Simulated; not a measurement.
# AlAg: lattice vibrations and screening

This session takes AlAg and sets out to find the equilibrium cell, relax to small forces and stress, compute the phonons at Γ and, if it has a gap, its response to an electric field and read the electric field gradients at the nuclei.

Program: an electronic-structure code. Level of theory: DFT LDA, scalar-relativistic, plane waves, PAW. These are calculated values, not measurements.

## (1) The system as given

The structure is trigonal, space group R-3m (No. 166). Conventional cell: a = 2.975 Å, b = 2.975 Å, c = 26.884 Å, α = 90.00°, β = 90.00°, γ = 120.00°. Al (site symmetry 3m) is surrounded by 3 Ag at 2.76 Å and 9 Al at 2.80 to 2.98 Å. Around Ag (site symmetry 3m) lie 3 Al at 2.76 Å and 9 Ag at 2.96 to 2.98 Å.

Coordinates:

```cif
data_structure
_symmetry_space_group_name_H-M 'R-3m:H'
_symmetry_Int_Tables_number 166
_cell_length_a 2.9754
_cell_length_b 2.9754
_cell_length_c 26.8839
_cell_angle_alpha 90.000
_cell_angle_beta 90.000
_cell_angle_gamma 120.000
_cell_volume 206.12
loop_
_atom_site_label
_atom_site_type_symbol
_atom_site_symmetry_multiplicity
_atom_site_Wyckoff_symbol
_atom_site_fract_x
_atom_site_fract_y
_atom_site_fract_z
_atom_site_occupancy
Al1 Al 6 c 0.66667 0.33333 0.70790 1
Ag1 Ag 6 c 0.00000 0.00000 0.87820 1
```

The structure comes from the Crystallography Open Database.

## (2) Probe: one point at the start

input.yaml

```yaml
crystal:
  lattice:
    - [1.4877228952, 0.8589372141, 8.96131]
    - [-1.4877228952, 0.8589372141, 8.96131]
    - [0.0, -1.7178744281, 8.96131]
  atoms:
    - { symbol: Al, position: [0.37457, 0.37457, 0.37457] }
    - { symbol: Al, position: [0.62543, 0.62543, 0.62543] }
    - { symbol: Ag, position: [0.8782, 0.8782, 0.8782] }
    - { symbol: Ag, position: [0.1218, 0.1218, 0.1218] }
basis:
  ecutwfc: 420
kpoints:
  mp_grid: { grid: [6, 6, 6] }
hamiltonian:
  xc: lda
scf:
  occupations: { method: gaussian, width: 0.1 }
output:
  forces: true
  stress: true
  eigenvalues: true
```

The run is started by

```
$ dft run input.yaml --threads 1 --pin off --max-ram 3072MiB --backend cpu --events-out ev --progress --plain --runs-dir out
```

Standard output, cut to the lines that bear on the results:

```text
[...]
SCF converged after 7 iterations
Free energy (F): -15942.244333 eV
[...]
E sigma→0 (E₀):  -15942.239008 eV
Entropy (-TS):   -0.010649 eV (-2.662 meV/atom)
Fermi energy:    12.179902 eV
[...]
--- Forces (eV/Å), atoms counted from 1 ---
  atom   1  Al     0.00000000     0.00000000     0.23680233
  atom   2  Al     0.00000000    -0.00000000    -0.23680233
  atom   3  Ag    -0.00000000    -0.00000000    -0.05507352
  atom   4  Ag     0.00000000     0.00000000     0.05507352
[...]
--- Stress (GPa, compression-positive) ---
       -7.597419       0.000000       0.000000
        0.000000      -7.597419      -0.000000
        0.000000      -0.000000      -9.304416
  P = ⅓ Tr σ = -8.1664 GPa (-81.664 kbar)
--- Band table (eV; the first three rows and the last of 32) ---
  k-point 0: bands = ["-79.9812", "-79.9754", "-43.6020", "-43.5420", "-43.4424", "-43.4424", "-43.4329", "-43.4329", "1.9764", "4.2261", "5.2722", "5.9961", "7.0540", "7.2571", "7.2571", "7.2796", "7.2796", "7.9530", "7.9530", "8.3081", "8.3081", "10.1485", "12.4309", "20.5112", [...]
[...]
```

It took 3.1 s on 1 thread of Arm Neoverse V1, shared host; peak memory 0.32 GiB.

Read-out: pressure -8.2 GPa, largest force 0.24 eV/Å, gap on this mesh none (metal). With stress or forces this large, a rough relaxation on a coarse mesh goes ahead of the careful one.

## (3) A loose first relaxation

input.yaml: that of step 2 with these lines changed.

```diff
@@ -22 +22,6 @@
   eigenvalues: true
+relax:
+  adjacent_minimum: "off"
+  f_tol: 0.05
+  max_steps: 80
+  cell: { stress_tol: 0.5 }
```

The run is started by

```
$ dft run input.yaml --threads 1 --pin off --max-ram 3072MiB --backend cpu --events-out ev --progress --plain --runs-dir out
```

Standard output:

```text
Warning: RAYON_NUM_THREADS=1 ignored (pool sized by the plan → 1); use --threads N
basis.fft_grid_basis auto: the FFT boxes are laid along the combinations [[1, 0, -1], [0, 1, -1], [0, 0, 1]] of the cell's own vectors, 2.975, 2.975 and 9.124 Å long. The dense box has 20×20×64 points. Along the cell's own vectors, as sized, it would have 64×64×64, 10.24 times as many. Of the 12 symmetry operations that the crystal satisfies within crystal.symmetry.tolerance (time reversal apart; of a slab, those that keep its plane) the dense box along the cell's own vectors carries 12, and the one as laid loses 8 of those. basis.fft_grid_basis: typed keeps the cell's own vectors: state it where this run's energies or levels are differenced outside the engine with another run's, or held beside a run that keeps those vectors.
Engine: dft, aarch64-unknown-linux-gnu
Pseudopotentials: kind: paw
Pseudopotential: Al, paw, valence charge 3, recommended cutoff 420 eV (normal), Al.paw
Pseudopotential: Ag, paw, valence charge 19, recommended cutoff 420 eV (normal), Ag.paw
Functional definition: SPW92
  exchange = slater_x
  correlation = pw_c
Crystal: 4 atoms, lattice volume = 68.708 Å³
Basis set: ecut = 420 eV, 1295 PW (Γ), FFT grids on a1−a3, a2−a3, a3
Bands: 27, of which v1, the nominal top of the filled ones, is band 22 counted from 1 (21 counted from 0)
Symmetry: 12 space group operations
Space group: R-3m (ITA 166), of the structure as read, at distance tolerance 4.1e-5 Å
k-points: 32 of 216
Non-local potential: Al, projectors of the file, l = 0: 2, l = 1: 2, l = 2: 1
Non-local potential: Ag, projectors of the file, l = 0: 3, l = 1: 2, l = 2: 2, l = 3: 1
PAW form: soft (Blöchl's): semilocal exchange-correlation on the pseudo side does not see the compensation charge
PAW frozen core: Al, regenerated for the run's functional, and the local potential with it (the file was generated under x = pbe(κ = 0.804, μ = 0.2195149727645171), c = pbe(β = 0.06672455060314922))
PAW frozen core: Ag, regenerated for the run's functional, and the local potential with it (the file was generated under x = pbe(κ = 0.804, μ = 0.2195149727645171), c = pbe(β = 0.06672455060314922))
PAW one-centre angular grid: Al, 110 points (default); XC on 64 Gauss nodes
PAW one-centre angular grid: Ag, 590 points (default); XC on 64 Gauss nodes
Initial density: superposition of atomic densities (neutral atoms: chi_scale 0, normalization atom), corrected by the library's trained network
Initial wavefunctions: pseudopotential atomic-orbital guess
Functional: x = slater, c = lda
SCF iter   1: F=—  HF=-15942.278197 eV  |F-HF|=—  |Δ(HF+E_count)|=         —  Δρ=1.03e-2  dr2=1.82e-1  ethr=1.77e-3  ⟨swp⟩=5.6  Hψ=3491  notcnv=0
preconditioner: auto → Kerker (q_TF=auto, 2.533 Å⁻¹)  [metal: Δε(μ)=0.035 eV  Ē_g=8.270 eV  σ=0.100 eV  W_gap=0.19  n_scr=18 (ndim 8)  ℏωp=23.7 eV  f_vac=0.000  D(μ)=1.71/eV (n_scr^D=6)]
SCF iter   2: F=—  HF=-15942.256905 eV  |F-HF|=—  |Δ(HF+E_count)|=   2.13e-2  Δρ=4.56e-3  dr2=9.36e-2  ethr=4.14e-4  ⟨swp⟩=1.0  Hψ=1120  notcnv=0
SCF iter   3: F=—  HF=-15942.247045 eV  |F-HF|=—  |Δ(HF+E_count)|=   9.86e-3  Δρ=1.87e-3  dr2=2.05e-2  ethr=2.13e-4  ⟨swp⟩=1.0  Hψ=844  notcnv=0
SCF iter   4: F=—  HF=-15942.244328 eV  |F-HF|=—  |Δ(HF+E_count)|=   2.72e-3  Δρ=5.69e-4  dr2=2.90e-4  ethr=4.65e-5  ⟨swp⟩=1.6  Hψ=869  notcnv=0
SCF iter   5: F=—  HF=-15942.244332 eV  |F-HF|=—  |Δ(HF+E_count)|=   4.04e-6  Δρ=1.05e-4  dr2=8.71e-6  ethr=6.59e-7  ⟨swp⟩=2.3  Hψ=1223  notcnv=0
SCF iter   6: F=—  HF=-15942.244333 eV  |F-HF|=—  |Δ(HF+E_count)|=   3.94e-7  Δρ=2.11e-5  dr2=1.18e-6  ethr=1.98e-8  ⟨swp⟩=2.1  Hψ=1222  notcnv=0  defer=5
SCF iter   7: F=-15942.244333 eV  HF=-15942.244333 eV  |F-HF|=2.84e-8  |Δ(HF+E_count)|=   1.28e-7  Δρ=6.18e-6  dr2=4.69e-8  ethr=2.27e-10  ⟨swp⟩=5.8  Hψ=3613  notcnv=0
SCF 1 converged in 7 iterations: F = -15942.244333 eV  dr2 = 4.69e-8
relax step   1: F+E_penalty+E_count = -15942.24433268 eV  Δ(F+E_penalty+E_count) = +0.000e0 eV  max|allowed force component| = 2.368e-1 eV/Å  Δτ_max = 0.0000 Å  P = -8.166 GPa  Ω = 68.708 Å³  (7 SCF iters, dr2 threshold 1.00e-7 eV, accepted)
Crystal: 4 atoms, lattice volume = 59.120 Å³
Basis set: ecut = 420 eV, 1169 PW (Γ), FFT grids on a1−a3, a2−a3, a3
Initial density: handed on by an earlier stage of this run
Initial wavefunctions: those handed on with the density
SCF iter   1: F=—  HF=-15942.450394 eV  |F-HF|=—  |Δ(HF+E_count)|=         —  Δρ=2.37e-2  dr2=1.63e0  ethr=3.10e-3  ⟨swp⟩=5.5  Hψ=3433  notcnv=0
preconditioner: auto → Kerker (q_TF=auto, 2.597 Å⁻¹)  [metal: Δε(μ)=0.055 eV  Ē_g=8.762 eV  σ=0.100 eV  W_gap=0.30  n_scr=12 (ndim 8)  ℏωp=25.6 eV  f_vac=0.000  D(μ)=1.43/eV (n_scr^D=4)]
SCF iter   2: F=—  HF=-15942.296446 eV  |F-HF|=—  |Δ(HF+E_count)|=   1.54e-1  Δρ=1.00e-2  dr2=4.89e-1  ethr=3.10e-3  ⟨swp⟩=1.9  Hψ=1177  notcnv=0  defer=5
SCF iter   3: F=—  HF=-15942.246144 eV  |F-HF|=—  |Δ(HF+E_count)|=   5.03e-2  Δρ=3.66e-3  dr2=9.65e-2  ethr=1.11e-3  ⟨swp⟩=2.0  Hψ=944  notcnv=0  defer=22
SCF iter   4: F=—  HF=-15942.235730 eV  |F-HF|=—  |Δ(HF+E_count)|=   1.04e-2  Δρ=1.43e-3  dr2=3.27e-3  ethr=2.19e-4  ⟨swp⟩=1.4  Hψ=1105  notcnv=0  defer=19
SCF iter   5: F=—  HF=-15942.234977 eV  |F-HF|=—  |Δ(HF+E_count)|=   7.52e-4  Δρ=3.92e-4  dr2=1.86e-4  ethr=7.42e-6  ⟨swp⟩=2.4  Hψ=1258  notcnv=0  defer=20
SCF iter   6: F=—  HF=-15942.234951 eV  |F-HF|=—  |Δ(HF+E_count)|=   2.63e-5  Δρ=6.24e-5  dr2=3.60e-6  ethr=4.23e-7  ⟨swp⟩=1.6  Hψ=872  notcnv=0  defer=19
SCF iter   7: F=-15942.234951 eV  HF=-15942.234951 eV  |F-HF|=1.05e-7  |Δ(HF+E_count)|=   3.69e-7  Δρ=2.32e-5  dr2=2.67e-7  ethr=9.09e-10  ⟨swp⟩=7.9  Hψ=3902  notcnv=0
SCF 2 converged in 7 iterations: F = -15942.234951 eV  dr2 = 2.67e-7
relax step   2: F+E_penalty+E_count = -15942.23495068 eV  Δ(F+E_penalty+E_count) = +9.382e-3 eV  max|allowed force component| = 1.105e0 eV/Å  Δτ_max = 0.0921 Å  P = +10.046 GPa  Ω = 59.120 Å³  energy of the carried Pulay correction = +2.472e-3 eV  (7 SCF iters, dr2 threshold 4.00e-7 eV, rejected (line search))
Crystal: 4 atoms, lattice volume = 64.048 Å³
Basis set: ecut = 420 eV, 1253 PW (Γ), FFT grids on a1−a3, a2−a3, a3
iter 1 solved again at ethr=1.29e-3 eV; its pass at ethr=3.10e-3 eV (dr2=5.70e-1 eV) is discarded
SCF iter   1: F=—  HF=-15942.482832 eV  |F-HF|=—  |Δ(HF+E_count)|=         —  Δρ=1.29e-2  dr2=5.76e-1  ethr=1.29e-3  ⟨swp⟩=1.0  Hψ=4480  notcnv=0
preconditioner: auto → Kerker (q_TF=auto, 2.563 Å⁻¹)  [metal: Δε(μ)=0.094 eV  Ē_g=8.969 eV  σ=0.100 eV  W_gap=0.44  n_scr=18 (ndim 8)  ℏωp=24.6 eV  f_vac=0.000  D(μ)=1.21/eV (n_scr^D=4)]
SCF iter   2: F=—  HF=-15942.432269 eV  |F-HF|=—  |Δ(HF+E_count)|=   5.06e-2  Δρ=6.55e-3  dr2=2.11e-1  ethr=1.29e-3  ⟨swp⟩=2.0  Hψ=957  notcnv=0
SCF iter   3: F=—  HF=-15942.409418 eV  |F-HF|=—  |Δ(HF+E_count)|=   2.29e-2  Δρ=1.98e-3  dr2=2.62e-2  ethr=4.79e-4  ⟨swp⟩=1.1  Hψ=1109  notcnv=0
SCF iter   4: F=—  HF=-15942.406818 eV  |F-HF|=—  |Δ(HF+E_count)|=   2.60e-3  Δρ=8.76e-4  dr2=1.13e-3  ethr=5.96e-5  ⟨swp⟩=1.6  Hψ=884  notcnv=0
SCF iter   5: F=—  HF=-15942.406559 eV  |F-HF|=—  |Δ(HF+E_count)|=   2.59e-4  Δρ=2.25e-4  dr2=1.09e-4  ethr=2.56e-6  ⟨swp⟩=2.2  Hψ=1175  notcnv=0
SCF iter   6: F=—  HF=-15942.406547 eV  |F-HF|=—  |Δ(HF+E_count)|=   1.20e-5  Δρ=4.78e-5  dr2=5.43e-6  ethr=2.48e-7  ⟨swp⟩=1.7  Hψ=879  notcnv=0
SCF iter   7: F=—  HF=-15942.406560 eV  |F-HF|=—  |Δ(HF+E_count)|=   1.37e-5  Δρ=1.29e-5  dr2=1.38e-7  ethr=1.23e-8  ⟨swp⟩=1.7  Hψ=868  notcnv=0
SCF iter   8: F=—  HF=-15942.406549 eV  |F-HF|=—  |Δ(HF+E_count)|=   1.16e-5  Δρ=2.44e-6  dr2=6.76e-9  ethr=3.15e-10  ⟨swp⟩=2.3  Hψ=1257  notcnv=0
SCF iter   9: F=-15942.406549 eV  HF=-15942.406549 eV  |F-HF|=2.53e-10  |Δ(HF+E_count)|=   1.61e-9  Δρ=4.48e-7  dr2=3.35e-10  ethr=9.09e-12  ⟨swp⟩=7.1  Hψ=3397  notcnv=0
SCF 3 converged in 9 iterations: F = -15942.406549 eV  dr2 = 3.35e-10
relax step   3: F+E_penalty+E_count = -15942.40654879 eV  Δ(F+E_penalty+E_count) = -1.622e-1 eV  max|allowed force component| = 1.192e-1 eV/Å  Δτ_max = 0.0183 Å  P = -1.849 GPa  Ω = 64.048 Å³  energy of the carried Pulay correction = +1.157e-3 eV  (9 SCF iters, accepted)
Crystal: 4 atoms, lattice volume = 63.135 Å³
Basis set: ecut = 420 eV, 1241 PW (Γ), FFT grids on a1−a3, a2−a3, a3
iter 1 solved again at ethr=4.82e-5 eV; its pass at ethr=3.10e-3 eV (dr2=2.12e-2 eV) is discarded
SCF iter   1: F=—  HF=-15942.417830 eV  |F-HF|=—  |Δ(HF+E_count)|=         —  Δρ=2.75e-3  dr2=2.07e-2  ethr=4.82e-5  ⟨swp⟩=1.0  Hψ=4230  notcnv=0
preconditioner: auto → Kerker (q_TF=auto, 2.569 Å⁻¹)  [metal: Δε(μ)=0.013 eV  Ē_g=8.773 eV  σ=0.100 eV  W_gap=0.07  n_scr=18 (ndim 8)  ℏωp=24.7 eV  f_vac=0.000  D(μ)=1.83/eV (n_scr^D=6)]
SCF iter   2: F=—  HF=-15942.415700 eV  |F-HF|=—  |Δ(HF+E_count)|=   2.13e-3  Δρ=1.14e-3  dr2=5.69e-3  ethr=4.71e-5  ⟨swp⟩=1.0  Hψ=864  notcnv=0
SCF iter   3: F=—  HF=-15942.415067 eV  |F-HF|=—  |Δ(HF+E_count)|=   6.33e-4  Δρ=3.92e-4  dr2=9.66e-4  ethr=1.29e-5  ⟨swp⟩=1.0  Hψ=864  notcnv=0
SCF iter   4: F=—  HF=-15942.414976 eV  |F-HF|=—  |Δ(HF+E_count)|=   9.10e-5  Δρ=1.55e-4  dr2=3.46e-5  ethr=2.20e-6  ⟨swp⟩=1.6  Hψ=884  notcnv=0
SCF iter   5: F=—  HF=-15942.414956 eV  |F-HF|=—  |Δ(HF+E_count)|=   1.97e-5  Δρ=4.78e-5  dr2=2.80e-6  ethr=7.87e-8  ⟨swp⟩=2.3  Hψ=1282  notcnv=0
SCF iter   6: F=-15942.414956 eV  HF=-15942.414956 eV  |F-HF|=4.02e-8  |Δ(HF+E_count)|=   2.42e-7  Δρ=1.00e-5  dr2=6.02e-8  ethr=9.09e-10  ⟨swp⟩=5.5  Hψ=3632  notcnv=0
SCF 4 converged in 6 iterations: F = -15942.414956 eV  dr2 = 6.02e-8
relax step   4: F+E_penalty+E_count = -15942.41495599 eV  Δ(F+E_penalty+E_count) = -8.407e-3 eV  max|allowed force component| = 1.788e-2 eV/Å  Δτ_max = 0.0122 Å  P = -0.106 GPa  Ω = 63.135 Å³  energy of the carried Pulay correction = +1.393e-3 eV  (6 SCF iters, dr2 threshold 4.00e-7 eV, accepted)
Initial wavefunctions: pseudopotential atomic-orbital guess (no wavefunctions were taken with the density)
iter 1 solved again at ethr=1.51e-7 eV; its pass at ethr=3.10e-3 eV (dr2=6.65e-5 eV) is discarded
SCF iter   1: F=—  HF=-15942.413844 eV  |F-HF|=—  |Δ(HF+E_count)|=         —  Δρ=1.13e-4  dr2=1.46e-6  ethr=1.51e-7  ⟨swp⟩=3.0  Hψ=5678  notcnv=0
preconditioner: auto → Kerker (q_TF=auto, 2.569 Å⁻¹)  [metal: Δε(μ)=0.044 eV  Ē_g=8.837 eV  σ=0.100 eV  W_gap=0.24  n_scr=18 (ndim 8)  ℏωp=24.7 eV  f_vac=0.000  D(μ)=1.83/eV (n_scr^D=6)]
SCF iter   2: F=—  HF=-15942.413848 eV  |F-HF|=—  |Δ(HF+E_count)|=   3.87e-6  Δρ=5.37e-5  dr2=3.80e-7  ethr=3.33e-9  ⟨swp⟩=2.0  Hψ=1455  notcnv=0
SCF iter   3: F=—  HF=-15942.413848 eV  |F-HF|=—  |Δ(HF+E_count)|=   1.22e-7  Δρ=2.15e-5  dr2=8.89e-8  ethr=8.64e-10  ⟨swp⟩=1.0  Hψ=864  notcnv=0
SCF iter   4: F=-15942.413848 eV  HF=-15942.413848 eV  |F-HF|=2.62e-9  |Δ(HF+E_count)|=   1.77e-8  Δρ=1.22e-6  dr2=3.12e-9  ethr=9.09e-12  ⟨swp⟩=3.4  Hψ=3428  notcnv=0
SCF 5 converged in 4 iterations: F = -15942.413848 eV  dr2 = 3.12e-9
relax step   5: F+E_penalty+E_count = -15942.41384779 eV  Δ(F+E_penalty+E_count) = +1.108e-3 eV  max|allowed force component| = 1.811e-2 eV/Å  Δτ_max = 0.0000 Å  P = -0.121 GPa  Ω = 63.135 Å³  stress off target by 1.30e-1 GPa  SCF on the basis re-selected at this cell (its energy is not comparable with the rows above)  (4 SCF iters)
basis re-selected at this cell: Δ(F+E_penalty+E_count) = +1.108e-3 eV, ΔP = -0.016 GPa vs the last step (what re-selecting the basis moved, of the pressure what is left beyond the Pulay correction that the steps carried, after the strain that the cell walked since its last selection, with what the two solves' SCF thresholds leave and, on support functions, any second-order correction that the steps lacked; it is no measure of the basis error at this ecutwfc). The dense FFT grid was sized anew with the basis: this SCF ran on 20×20×60 points, the steps before it on 20×20×64, so part of this shift can come from that change (see relax.cell in the input reference). This SCF's stress stands 1.30e-1 GPa from its target on what of the cell is left free (relax.cell.stress_tol is 5.00e-1 GPa) and its largest allowed force component is 1.81e-2 eV/Å (relax.f_tol is 5.00e-2 eV/Å): within both
SCF converged after 4 iterations
Free energy (F): -15942.413848 eV
Harris-Foulkes:  -15942.413848 eV  (|F-HF|=2.62e-9)
Internal energy: -15942.404698 eV  (E = F + TS)
E sigma→0 (E₀):  -15942.409273 eV
Entropy (-TS):   -0.009150 eV (-2.288 meV/atom)
Fermi energy:    13.651232 eV
--- Per-component energies (eV) ---
  E_band       = -578.592340
  E_kinetic    = 1102.992820
  E_local      = -9289.104547  (includes V_loc(G=0)·N_el)
  E_nonlocal   = 192.339264
  E_hartree    = 4388.584864
  E_xc         = -448.624183
  E_vxc        = -531.195185  (∫ρ·V_xc dr)
  E_paw        = -8424.962171  (= ΣΔE_a)
  E_vpaw       = -830.799081  (= ΣTr[D̂ρ^β])
  E_aug_tail   = 0.000519  (compensation charges beyond the density's cutoff)
  E_ewald      = -3465.192311
  E_core_change = 1.561048  (= ΣΔE_core)
  E_smearing   = -0.009150  (= −TS)
  E_closure    = -0.000000  (closes the sum)
  Σ components = -15942.413848   (vs F -15942.413848, Δ=0.00e0)
--- Forces (eV/Å), atoms counted from 1 ---
  atom   1  Al     0.00000000     0.00000000     0.01811427
  atom   2  Al     0.00000000    -0.00000000    -0.01811427
  atom   3  Ag     0.00000000    -0.00000000    -0.00137075
  atom   4  Ag     0.00000000     0.00000000     0.00137075
  max |Σ_I F_I| component: 1.39e-17 eV/Å
--- Stress (GPa, compression-positive) ---
       -0.130401       0.000000       0.000000
        0.000000      -0.130401       0.000000
        0.000000       0.000000      -0.103075
  P = ⅓ Tr σ = -0.1213 GPa (-1.213 kbar)
--- Band table (eV; the first three rows and the last of 32) ---
  k-point 0: bands = ["-78.8118", "-78.8013", "-42.4588", "-42.3643", "-42.2561", "-42.2561", "-42.2405", "-42.2405", "2.9417", "5.1828", "6.1584", "6.9068", "8.1796", "8.3402", "8.3402", "8.3580", "8.3580", "9.1567", "9.1567", "9.5944", "9.5944", "11.4025", "14.0570", "22.3835", "22.8754", "24.0561", "24.0561"]
  k-point 1: bands = ["-78.8085", "-78.7992", "-42.4504", "-42.3685", "-42.2838", "-42.2702", "-42.2650", "-42.2470", "3.5837", "5.6878", "6.8593", "7.2152", "8.0752", "8.1803", "8.3138", "8.5822", "8.7119", "8.7543", "9.1214", "9.2686", "9.6119", "12.6947", "14.6180", "18.9371", "21.4499", "21.5843", "22.6117"]
  k-point 2: bands = ["-78.8015", "-78.7954", "-42.4328", "-42.3863", "-42.3338", "-42.3260", "-42.2823", "-42.2603", "5.3530", "6.7007", "7.0763", "7.2089", "7.7446", "8.5364", "8.5493", "8.6441", "9.3694", "9.6940", "9.7712", "9.8303", "10.1095", "13.1984", "15.0171", "16.5344", "16.7967", "19.4999", "19.9601"]
  k-point 31: bands = ["-78.8118", "-78.8013", "-42.4588", "-42.3643", "-42.2561", "-42.2561", "-42.2405", "-42.2405", "3.0682", "4.5247", "6.6283", "7.3526", "8.3402", "8.3402", "8.3579", "8.3579", "9.0458", "9.1564", "9.1564", "9.1700", "9.5948", "9.5948", "16.3970", "18.8443", "24.0531", "24.0531", "24.4890"]
--- Relaxed structure (4 steps of the walk, 3 accepted, 1 SCFs on fresh bases) ---
  F+E_penalty+E_count = -15942.41384779 eV   max|allowed force component| = 1.811e-2 eV/Å   (the final SCF, on the basis selected at the relaxed cell)
  cell:  # Å, volume = 63.1355 Å³
    - [1.4496132139666655, 0.8369345793206215, 8.673183846912478]
    - [-1.4496132139666655, 0.8369345793206215, 8.673183846912478]
    - [-2.7508689854928465e-33, -1.6738691585928516, 8.67318384691715]
  atoms:
    - { symbol: Al, position: [0.3757041130869917, 0.3757041130869917, 0.37570411308699175] }
    - { symbol: Al, position: [0.6242958869130083, 0.6242958869130083, 0.6242958869130084] }
    - { symbol: Ag, position: [0.8775879509317883, 0.8775879509317883, 0.8775879509317883] }
    - { symbol: Ag, position: [0.1224120490682117, 0.1224120490682117, 0.1224120490682117] }
```

Wall time 17 s (1 thread of Arm Neoverse V1, shared host); peak memory 0.34 GiB.

The steps of the relaxation:

```csv
step,energy from step 1 (eV/cell),largest force component (eV/Å),pressure (GPa),volume (Å³)
1,0.0000,0.2368,-8.17,68.71
2,0.0094,1.1054,10.05,59.12
3,-0.1622,0.1192,-1.85,64.05
4,-0.1706,0.0179,-0.11,63.14
5,-0.1695,0.0181,-0.12,63.14
```

Step 1 is the start. Step 5 repeats the geometry before it on a plane-wave basis chosen anew for that cell, so its energy need not be comparable with the rows above. Step 2 was tried and not accepted.

Lengths and angles in the start's conventional setting:

|  | before | after | change |
| --- | --- | --- | --- |
| a (Å) | 2.975 | 2.899 | -2.6 % |
| b (Å) | 2.975 | 2.899 | -2.6 % |
| c (Å) | 26.884 | 26.020 | -3.2 % |
| volume (Å³/atom) | 17.18 | 15.78 | -8.1 % |
| shortest distance (Å) | 2.764 | 2.672 | -3.3 % |
| space group (0.01 Å) | R-3m | R-3m | same |

The run keeps the 12 symmetry operations of the start, so it could not have lowered the symmetry.

(Continued in part 2 of 4.)
